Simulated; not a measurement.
**TaN: interstitial N**

Aim: put interstitial N into a supercell of TaN, relax it, and see where its spin, its levels and any extra charge sit.

Computed with an electronic-structure code (DFT PBE, scalar-relativistic, plane waves, PAW, unless a step's input says otherwise).

**1. The system as given**

Symmetry: P-62m, No. 189, hexagonal system. Conventional cell: a = 5.196 Å, b = 5.196 Å, c = 2.911 Å, α = 90.00°, β = 90.00°, γ = 120.00°. Ta (site symmetry -6) is surrounded by 6 N at 2.16 Å. Ta (site symmetry -62m) has 3 N at 2.04 Å as nearest neighbours. N (site symmetry m2m) has 5 Ta at 2.04 to 2.16 Å as nearest neighbours.

As a file:

```cif
data_structure
_symmetry_space_group_name_H-M 'P 1'
_symmetry_Int_Tables_number 1
_cell_length_a 8.9997
_cell_length_b 8.9997
_cell_length_c 8.7330
_cell_angle_alpha 90.000
_cell_angle_beta 90.000
_cell_angle_gamma 120.000
_cell_volume 612.57
loop_
_atom_site_label
_atom_site_type_symbol
_atom_site_fract_x
_atom_site_fract_y
_atom_site_fract_z
_atom_site_occupancy
Ta1 Ta 0.33333 0.33333 0.16667 1
Ta2 Ta 0.33333 0.33333 0.50000 1
Ta3 Ta 0.33333 0.33333 0.83333 1
Ta4 Ta 0.66667 0.00000 0.16667 1
Ta5 Ta 0.66667 0.00000 0.50000 1
Ta6 Ta 0.66667 0.00000 0.83333 1
Ta7 Ta 0.00000 0.66667 0.16667 1
Ta8 Ta 0.00000 0.66667 0.50000 1
Ta9 Ta 0.00000 0.66667 0.83333 1
Ta10 Ta 0.33333 0.00000 0.16667 1
Ta11 Ta 0.33333 0.00000 0.50000 1
Ta12 Ta 0.33333 0.00000 0.83333 1
Ta13 Ta 0.66667 0.66667 0.16667 1
Ta14 Ta 0.66667 0.66667 0.50000 1
Ta15 Ta 0.66667 0.66667 0.83333 1
Ta16 Ta 0.00000 0.33333 0.16667 1
Ta17 Ta 0.00000 0.33333 0.50000 1
Ta18 Ta 0.00000 0.33333 0.83333 1
Ta19 Ta 0.00000 0.00000 0.00000 1
Ta20 Ta 0.00000 0.00000 0.33333 1
Ta21 Ta 0.00000 0.00000 0.66667 1
Ta22 Ta 0.33333 0.66667 0.00000 1
Ta23 Ta 0.33333 0.66667 0.33333 1
Ta24 Ta 0.33333 0.66667 0.66667 1
Ta25 Ta 0.66667 0.33333 0.00000 1
Ta26 Ta 0.66667 0.33333 0.33333 1
Ta27 Ta 0.66667 0.33333 0.66667 1
N1 N 0.13095 0.86905 0.00000 1
N2 N 0.13095 0.86905 0.33333 1
N3 N 0.13095 0.86905 0.66667 1
N4 N 0.46428 0.53572 0.00000 1
N5 N 0.46428 0.53572 0.33333 1
N6 N 0.46428 0.53572 0.66667 1
N7 N 0.79762 0.20238 0.00000 1
N8 N 0.79762 0.20238 0.33333 1
N9 N 0.79762 0.20238 0.66667 1
N10 N 0.40477 0.20238 0.00000 1
N11 N 0.40477 0.20238 0.33333 1
N12 N 0.40477 0.20238 0.66667 1
N13 N 0.73810 0.86905 0.00000 1
N14 N 0.73810 0.86905 0.33333 1
N15 N 0.73810 0.86905 0.66667 1
N16 N 0.07143 0.53572 0.00000 1
N17 N 0.07143 0.53572 0.33333 1
N18 N 0.07143 0.53572 0.66667 1
N19 N 0.13095 0.26190 0.00000 1
N20 N 0.13095 0.26190 0.33333 1
N21 N 0.13095 0.26190 0.66667 1
N22 N 0.46428 0.92857 0.00000 1
N23 N 0.46428 0.92857 0.33333 1
N24 N 0.46428 0.92857 0.66667 1
N25 N 0.79762 0.59523 0.00000 1
N26 N 0.79762 0.59523 0.33333 1
N27 N 0.79762 0.59523 0.66667 1
```

The runs take a perfect supercell of 54 atoms; the defect goes to fractional position (0.917, 0.833, 0.833).

**2. The perfect supercell**

Input file input.yaml:

```yaml
crystal:
  lattice:
    - [7.794, 4.499868, 0.0]
    - [-7.794, 4.499868, 0.0]
    - [0.0, 0.0, 8.733]
  atoms:
    - { symbol: Ta, position: [0.333333, 0.333333, 0.166667] }
    - { symbol: Ta, position: [0.333333, 0.333333, 0.5] }
    - { symbol: Ta, position: [0.333333, 0.333333, 0.833333] }
    - { symbol: Ta, position: [0.666667, 0.0, 0.166667] }
    - { symbol: Ta, position: [0.666667, 0.0, 0.5] }
    - { symbol: Ta, position: [0.666667, 0.0, 0.833333] }
    - { symbol: Ta, position: [0.0, 0.666667, 0.166667] }
    - { symbol: Ta, position: [0.0, 0.666667, 0.5] }
    - { symbol: Ta, position: [0.0, 0.666667, 0.833333] }
    - { symbol: Ta, position: [0.333333, 1.0, 0.166667] }
    - { symbol: Ta, position: [0.333333, 1.0, 0.5] }
    - { symbol: Ta, position: [0.333333, 1.0, 0.833333] }
    - { symbol: Ta, position: [0.666667, 0.666667, 0.166667] }
    - { symbol: Ta, position: [0.666667, 0.666667, 0.5] }
    - { symbol: Ta, position: [0.666667, 0.666667, 0.833333] }
    - { symbol: Ta, position: [0.0, 0.333333, 0.166667] }
    - { symbol: Ta, position: [0.0, 0.333333, 0.5] }
    - { symbol: Ta, position: [0.0, 0.333333, 0.833333] }
    - { symbol: Ta, position: [0.0, 0.0, 0.0] }
    - { symbol: Ta, position: [0.0, 0.0, 0.333333] }
    - { symbol: Ta, position: [0.0, 0.0, 0.666667] }
    - { symbol: Ta, position: [0.333333, 0.666667, 0.0] }
    - { symbol: Ta, position: [0.333333, 0.666667, 0.333333] }
    - { symbol: Ta, position: [0.333333, 0.666667, 0.666667] }
    - { symbol: Ta, position: [0.666667, 0.333333, 0.0] }
    - { symbol: Ta, position: [0.666667, 0.333333, 0.333333] }
    - { symbol: Ta, position: [0.666667, 0.333333, 0.666667] }
    - { symbol: "N", position: [0.13095, 0.86905, 0.0] }
    - { symbol: "N", position: [0.13095, 0.86905, 0.333333] }
    - { symbol: "N", position: [0.13095, 0.86905, 0.666667] }
    - { symbol: "N", position: [0.464283, 0.535717, 0.0] }
    - { symbol: "N", position: [0.464283, 0.535717, 0.333333] }
    - { symbol: "N", position: [0.464283, 0.535717, 0.666667] }
    - { symbol: "N", position: [0.797617, 0.202383, 0.0] }
    - { symbol: "N", position: [0.797617, 0.202383, 0.333333] }
    - { symbol: "N", position: [0.797617, 0.202383, 0.666667] }
    - { symbol: "N", position: [0.404767, 0.202383, 0.0] }
    - { symbol: "N", position: [0.404767, 0.202383, 0.333333] }
    - { symbol: "N", position: [0.404767, 0.202383, 0.666667] }
    - { symbol: "N", position: [0.7381, 0.86905, 0.0] }
    - { symbol: "N", position: [0.7381, 0.86905, 0.333333] }
    - { symbol: "N", position: [0.7381, 0.86905, 0.666667] }
    - { symbol: "N", position: [0.071433, 0.535717, 0.0] }
    - { symbol: "N", position: [0.071433, 0.535717, 0.333333] }
    - { symbol: "N", position: [0.071433, 0.535717, 0.666667] }
    - { symbol: "N", position: [0.13095, 0.2619, 0.0] }
    - { symbol: "N", position: [0.13095, 0.2619, 0.333333] }
    - { symbol: "N", position: [0.13095, 0.2619, 0.666667] }
    - { symbol: "N", position: [0.464283, 0.928567, 0.0] }
    - { symbol: "N", position: [0.464283, 0.928567, 0.333333] }
    - { symbol: "N", position: [0.464283, 0.928567, 0.666667] }
    - { symbol: "N", position: [0.797617, 0.595233, 0.0] }
    - { symbol: "N", position: [0.797617, 0.595233, 0.333333] }
    - { symbol: "N", position: [0.797617, 0.595233, 0.666667] }
basis:
  ecutwfc: 420
  fft_grid_basis: typed
kpoints:
  mp_grid: { grid: [3, 3, 2] }
hamiltonian:
  xc: pbe
  pseudopotentials: { kind: paw }
scf:
  occupations: { method: gaussian, width: 0.05 }
output:
  forces: true
  stress: false
  eigenvalues: true
  bader: false
  write_density: true
  volumetric_format: npy
```

Command:

```bash
$ dft run input.yaml --threads 8 --pin off --max-ram 16384MiB --backend cpu --events-out ev --progress --plain --runs-dir out
```

Log (excerpt; [...] marks lines left out):

```text
Warning: the atoms were moved onto the symmetric positions of the space group found under crystal.symmetry.tolerance 1.0e-5 (fractional; no operation is sought that the atoms, as they stand in a round, miss by more than twice it, and no atom is moved by as much as it), and the run uses [...]
Warning: RAYON_NUM_THREADS=8 ignored (pool sized by the plan → 8); use --threads N
[...]
Pseudopotentials: kind: paw
Pseudopotential: Ta, paw, valence charge 13, recommended cutoff 420 eV (normal), Ta.paw
Pseudopotential: N, paw, valence charge 5, recommended cutoff 420 eV (normal), N.paw
Functional definition: PBE
[...]
Crystal: 54 atoms, lattice volume = 612.567 Å³
Basis set: ecut = 420 eV, 11897 PW (Γ), exchange–correlation on 128×128×120 points (8 copies of the dense FFT grid, shifted against one another)
[...]
SCF iter   7: F=-278601.659104 eV  HF=-278601.659104 eV  |F-HF|=3.49e-10  |Δ(HF+E_count)|=   1.54e-8  Δρ=6.92e-7  dr2=1.83e-9  ethr=2.06e-11  ⟨swp⟩=10.7  Hψ=6585  notcnv=0
[...]
SCF converged after 7 iterations
Free energy (F): -278601.659104 eV
[...]
E sigma→0 (E₀):  -278601.644134 eV
Entropy (-TS):   -0.029940 eV (-0.554 meV/atom)
Fermi energy:    19.626957 eV
[...]
--- Forces (eV/Å), atoms counted from 1 ---
  atom   1  Ta     0.00000000    -0.00000000    -0.00000000
  atom   2  Ta     0.00000000     0.00000000     0.00000000
  atom   3  Ta     0.00000000    -0.00000000     0.00000000
  atom   4  Ta     0.00000000    -0.00000000     0.00000000
  atom   5  Ta     0.00000000    -0.00000000     0.00000000
  atom   6  Ta     0.00000000     0.00000000    -0.00000000
  atom   7  Ta     0.00000000    -0.00000000    -0.00000000
  atom   8  Ta     0.00000000    -0.00000000     0.00000000
[...]
--- Band table (eV; the first three rows and the last of 6) ---
[...]
```

It took 30 s on 8 threads of Arm Neoverse N1, shared host; peak memory 4.5 GiB.

**3. Relaxing the defect cell**


input.yaml: that of step 2 with these lines changed.

```diff
@@ -14,3 +14,3 @@
     - { symbol: Ta, position: [0.0, 0.666667, 0.5] }
-    - { symbol: Ta, position: [0.0, 0.666667, 0.833333] }
+    - { symbol: Ta, position: [0.0015437542, 0.6703775402, 0.8301939023], spin: 0.5 }
     - { symbol: Ta, position: [0.333333, 1.0, 0.166667] }
@@ -20,3 +20,3 @@
     - { symbol: Ta, position: [0.666667, 0.666667, 0.5] }
-    - { symbol: Ta, position: [0.666667, 0.666667, 0.833333] }
+    - { symbol: Ta, position: [0.6701142803, 0.6665084122, 0.8285038019], spin: 0.5 }
     - { symbol: Ta, position: [0.0, 0.333333, 0.166667] }
@@ -24,5 +24,5 @@
     - { symbol: Ta, position: [0.0, 0.333333, 0.833333] }
-    - { symbol: Ta, position: [0.0, 0.0, 0.0] }
+    - { symbol: Ta, position: [0.0077273194, 0.0033820728, -0.0020630377], spin: 0.5 }
     - { symbol: Ta, position: [0.0, 0.0, 0.333333] }
-    - { symbol: Ta, position: [0.0, 0.0, 0.666667] }
+    - { symbol: Ta, position: [-0.0065966742, -0.0042687538, 0.6710628981], spin: 0.5 }
     - { symbol: Ta, position: [0.333333, 0.666667, 0.0] }
@@ -33,5 +33,5 @@
     - { symbol: Ta, position: [0.666667, 0.333333, 0.666667] }
-    - { symbol: "N", position: [0.13095, 0.86905, 0.0] }
+    - { symbol: "N", position: [0.12657487, 0.8727104444, 0.0030126265] }
     - { symbol: "N", position: [0.13095, 0.86905, 0.333333] }
-    - { symbol: "N", position: [0.13095, 0.86905, 0.666667] }
+    - { symbol: "N", position: [0.1355839586, 0.8727849409, 0.6679864529] }
     - { symbol: "N", position: [0.464283, 0.535717, 0.0] }
@@ -45,5 +45,5 @@
     - { symbol: "N", position: [0.404767, 0.202383, 0.666667] }
-    - { symbol: "N", position: [0.7381, 0.86905, 0.0] }
+    - { symbol: "N", position: [0.7416078251, 0.8654472697, -0.0005322896] }
     - { symbol: "N", position: [0.7381, 0.86905, 0.333333] }
-    - { symbol: "N", position: [0.7381, 0.86905, 0.666667] }
+    - { symbol: "N", position: [0.7380265479, 0.8661423007, 0.6616803561] }
     - { symbol: "N", position: [0.071433, 0.535717, 0.0] }
@@ -57,5 +57,8 @@
     - { symbol: "N", position: [0.464283, 0.928567, 0.666667] }
-    - { symbol: "N", position: [0.797617, 0.595233, 0.0] }
+    - { symbol: "N", position: [0.7971453588, 0.5930718781, 0.0027020562] }
     - { symbol: "N", position: [0.797617, 0.595233, 0.333333] }
-    - { symbol: "N", position: [0.797617, 0.595233, 0.666667] }
+    - { symbol: "N", position: [0.8049439659, 0.5966700835, 0.6598536891] }
+    - { symbol: "N", position: [0.9190309244, 0.8299379373, 0.8328541024], spin: 0.5 }
+magnetization:
+  spin_polarized: true
 basis:
@@ -73,5 +76,10 @@
   stress: false
-  eigenvalues: true
+  eigenvalues: false
   bader: false
-  write_density: true
+  write_density: false
   volumetric_format: npy
+  populations: true
+relax:
+  adjacent_minimum: "off"
+  max_steps: 30
+  f_tol: 0.05
```

Command:

```bash
$ dft run input.yaml --threads 8 --pin off --max-ram 16384MiB --backend cpu --events-out ev --progress --plain --runs-dir out
```

Log:

```text
settings of this run that can trade accuracy for cost: output.eigenvalues: false. Do not mix this run's numbers with those of runs without the same settings; the input reference describes each key
Warning: RAYON_NUM_THREADS=8 ignored (pool sized by the plan → 8); use --threads N
Engine: dft, aarch64-unknown-linux-gnu
Pseudopotentials: kind: paw
Pseudopotential: Ta, paw, valence charge 13, recommended cutoff 420 eV (normal), Ta.paw
Pseudopotential: N, paw, valence charge 5, recommended cutoff 420 eV (normal), N.paw
Functional definition: PBE
  parameter kappa = 0.804
  parameter beta = 0.06672455060314922
  exchange = pbe_x(kappa = kappa, mu = beta*pi^2/3)
  correlation = pbe_c(beta = beta)
Crystal: 55 atoms, lattice volume = 612.567 Å³
Basis set: ecut = 420 eV, 11897 PW (Γ), exchange–correlation on 128×128×120 points (8 copies of the dense FFT grid, shifted against one another)
Bands: 302, of which v1, the nominal top of the filled ones, is band 246 counted from 1 (245 counted from 0)
Symmetry: 1 space group operations
Space group: P1 (ITA 1), of the structure as read, at distance tolerance 8.5e-5 Å
Magnetic group: BNS 1.1 (UNI 1), of the structure as read, at distance tolerance 8.5e-5 Å
k-points: 10 of 18 (time reversal used)
Non-local potential: Ta, projectors of the file, l = 0: 3, l = 1: 2, l = 2: 2, l = 3: 1
Non-local potential: N, projectors of the file, l = 0: 2, l = 1: 2, l = 2: 1
PAW form: soft (Blöchl's): semilocal exchange-correlation on the pseudo side does not see the compensation charge
PAW one-centre angular grid: Ta, 590 points (default); XC on 64 Gauss nodes
PAW one-centre angular grid: N, 110 points (default); XC on 64 Gauss nodes
Initial density: superposition of atomic densities (chi_scale 0.1, normalization cell, long waves kept (reshape's long-wave potential 0.19 eV rms))
Starting moments: Σ|m| = 2.5 μB on 5 of 55 sites
Initial wavefunctions: pseudopotential atomic-orbital guess
Functional: x = pbe(κ = 0.804, μ = 0.2195149727645171), c = pbe(β = 0.06672455060314922)
SCF iter   1: F=—  HF=-278983.904727 eV  |F-HF|=—  |Δ(HF+E_count)|=         —  Δρ=3.78e-2 (↑3.78e-2 ↓3.67e-2)  dr2=4.71e1  dr2_m=1.57e-1  M=0.342 μB ∫|m|=0.946 μB  β_m=0.30  ethr=3.10e-3  ⟨swp⟩=6.3  Hψ=22554  notcnv=0  defer=194
Mixer restart at iter 1: flushing history
preconditioner: auto → Kerker (q_TF=auto, 2.630 Å⁻¹)  [metal: Δε(μ)=0.015 eV  Ē_g=10.031 eV  σ=0.050 eV  W_gap=0.17  n_scr=198 (ndim 8)  ℏωp=24.9 eV  f_vac=0.000  D(μ)=6.68/eV (n_scr^D=26)]
spin=Collinear: Kerker preconditioning applied to the charge; magnetization (m = ρ↑ − ρ↓) channel mixes plain (no charge-response kernel on spin).
SCF iter   2: F=—  HF=-278980.423195 eV  |F-HF|=—  |Δ(HF+E_count)|=    3.48e0  Δρ=2.39e-2 (↑2.39e-2 ↓2.35e-2)  dr2=1.75e1  dr2_m=1.16e-1  M=0.239 μB ∫|m|=0.724 μB  β_m=0.50  ethr=3.10e-3  ⟨swp⟩=2.1  Hψ=9149  notcnv=0  defer=991
SCF iter   3: F=—  HF=-278982.917864 eV  |F-HF|=—  |Δ(HF+E_count)|=    2.49e0  Δρ=8.88e-3 (↑8.57e-3 ↓8.88e-3)  dr2=1.36e0  dr2_m=1.60e-2  M=0.136 μB ∫|m|=0.340 μB  β_m=0.68  ethr=3.10e-3  ⟨swp⟩=2.6  Hψ=8949  notcnv=0  defer=999
SCF iter   4: F=—  HF=-278983.498385 eV  |F-HF|=—  |Δ(HF+E_count)|=   5.81e-1  Δρ=2.09e-3 (↑1.95e-3 ↓2.09e-3)  dr2=1.15e-1  dr2_m=6.99e-4  M=0.038 μB ∫|m|=0.119 μB  β_m=0.84  ethr=2.77e-4  ⟨swp⟩=2.6  Hψ=9362  notcnv=0  defer=998
SCF iter   5: F=—  HF=-278983.505816 eV  |F-HF|=—  |Δ(HF+E_count)|=         —  Δρ=5.89e-4 (↑5.89e-4 ↓5.89e-4)  dr2=1.01e-2  dr2_m=7.00e-5  M=0.007 μB ∫|m|=0.030 μB  β_m=0.84  ethr=2.34e-5  ⟨swp⟩=2.0  Hψ=10625  notcnv=0  defer=998
Mixer restart at iter 5: flushing history
SCF iter   6: F=—  HF=-278983.510128 eV  |F-HF|=—  |Δ(HF+E_count)|=   4.31e-3  Δρ=2.81e-4 (↑2.81e-4 ↓2.78e-4)  dr2=3.06e-3  dr2_m=9.23e-6  M=0.004 μB ∫|m|=0.014 μB  β_m=0.91  ethr=2.07e-6  ⟨swp⟩=2.0  Hψ=8785  notcnv=0  defer=998
[... 125 lines left out ...]
    - { symbol: N, position: [0.13207362956308372, 0.8693561867680448, 0.3331508911036857] }
    - { symbol: N, position: [0.13907640433818502, 0.8710060422477627, 0.659556624423094] }
    - { symbol: N, position: [0.46403570850064424, 0.5348365077958837, 0.0013906609396584528] }
    - { symbol: N, position: [0.46472553921494875, 0.5361453389982065, 0.33311710860031296] }
    - { symbol: N, position: [0.46407116123723136, 0.5348428258812807, 0.6648409011089194] }
    - { symbol: N, position: [0.7988334328569211, 0.20175342723779294, 0.00013552109145370384] }
    - { symbol: N, position: [0.7988276135516179, 0.20335604408563457, 0.33312166247648956] }
    - { symbol: N, position: [0.7988623468143938, 0.2017355065104261, 0.6661284444446063] }
    - { symbol: N, position: [0.40364221021863167, 0.20177463708527196, 0.00014054106763727674] }
    - { symbol: N, position: [0.40524921261777835, 0.20337000092783164, 0.3331367583961668] }
    - { symbol: N, position: [0.40366981781154815, 0.20176991471615985, 0.6661144761692517] }
    - { symbol: N, position: [0.7326754633908962, 0.8710312084938051, 0.006698917407022682] }
    - { symbol: N, position: [0.73795836052765, 0.8693514386923026, 0.3331139363663117] }
    - { symbol: N, position: [0.7326921067070667, 0.8710190865521564, 0.6595554843616426] }
    - { symbol: N, position: [0.07145161342675907, 0.5348279864277969, 0.001408445543882068] }
    - { symbol: N, position: [0.07207443844622297, 0.53612660957115, 0.3331258383832874] }
    - { symbol: N, position: [0.07147544498272412, 0.5348271951469385, 0.6648540943247631] }
    - { symbol: N, position: [0.13271524579009003, 0.2647021160560537, 0.001259448679775487] }
    - { symbol: N, position: [0.13213302453185405, 0.26355817430210443, 0.3331314824879191] }
    - { symbol: N, position: [0.13273161708368975, 0.264715265558685, 0.6650012074432982] }
    - { symbol: N, position: [0.46507105647940983, 0.9294776357653232, 0.00020981266065841226] }
    - { symbol: N, position: [0.46485298739651837, 0.9290090589654789, 0.3331152054530446] }
    - { symbol: N, position: [0.4651382394130905, 0.9294960192383908, 0.6660278437593238] }
    - { symbol: N, position: [0.7939622028174309, 0.587258449797182, 0.005393098938349248] }
    - { symbol: N, position: [0.7978913627507399, 0.5951158752909876, 0.33311487349629054] }
    - { symbol: N, position: [0.7939842935424111, 0.5872780621752445, 0.6608638763509137] }
    - { symbol: N, position: [0.9172268122412546, 0.8337417623090009, 0.833116271315938] }
--- Löwdin populations: 55 sites ---
  site symbol       q [e]    m [muB]
     0     Ta     12.1439    -0.0000
     1     Ta     12.1439    -0.0000
     2     Ta     12.1531    -0.0000
     3     Ta     12.1342     0.0000
     4     Ta     12.1342     0.0000
     5     Ta     12.1340    -0.0000
     6     Ta     12.1290     0.0000
     7     Ta     12.1289     0.0000
     8     Ta     12.0103    -0.0000
     9     Ta     12.1342     0.0000
    10     Ta     12.1341     0.0000
    11     Ta     12.1340    -0.0000
    12     Ta     12.1289     0.0000
    13     Ta     12.1290     0.0000
    14     Ta     12.0104    -0.0000
    15     Ta     12.1439    -0.0000
    16     Ta     12.1439     0.0000
    17     Ta     12.1531    -0.0000
    18     Ta     12.2342    -0.0000
    19     Ta     12.4394    -0.0000
    20     Ta     12.2342    -0.0000
    21     Ta     12.3655    -0.0000
    22     Ta     12.4020    -0.0000
    23     Ta     12.3654    -0.0000
    24     Ta     12.3654    -0.0000
    25     Ta     12.3978    -0.0000
    26     Ta     12.3654    -0.0000
    27      N      5.6795     0.0000
    28      N      5.6815    -0.0000
    29      N      5.6795     0.0000
    30      N      5.6872     0.0000
    31      N      5.6825    -0.0000
    32      N      5.6872     0.0000
    33      N      5.6871     0.0000
    34      N      5.6829    -0.0000
    35      N      5.6871     0.0000
    36      N      5.6871     0.0000
    37      N      5.6829    -0.0000
    38      N      5.6871     0.0000
    39      N      5.6795     0.0000
    40      N      5.6814    -0.0000
    41      N      5.6795     0.0000
    42      N      5.6873    -0.0000
    43      N      5.6825    -0.0000
    44      N      5.6873    -0.0000
    45      N      5.6866     0.0000
    46      N      5.6737    -0.0000
    47      N      5.6866     0.0000
    48      N      5.6843     0.0000
    49      N      5.6802    -0.0000
    50      N      5.6843     0.0000
    51      N      5.6865    -0.0000
    52      N      5.6833    -0.0000
    53      N      5.6865    -0.0000
    54      N      5.6301     0.0000
  spilling = 0.005126 (of n_electrons = 491.000000)
settings of this run that can trade accuracy for cost: output.eigenvalues: false. Do not mix this run's numbers with those of runs without the same settings; the input reference describes each key
```

Wall time 11 min (8 threads of Arm Neoverse N1, shared host); peak memory 7.2 GiB.

| step | energy from step 1 (eV) | largest force component (eV/Å) |
| --- | --- | --- |
| 1 | 0.000 | 3.324 |
| 2 | -0.833 | 1.733 |
| 3 | -1.163 | 0.114 |
| 4 | -1.167 | 0.013 |

(Continued in part 2 of 3.)
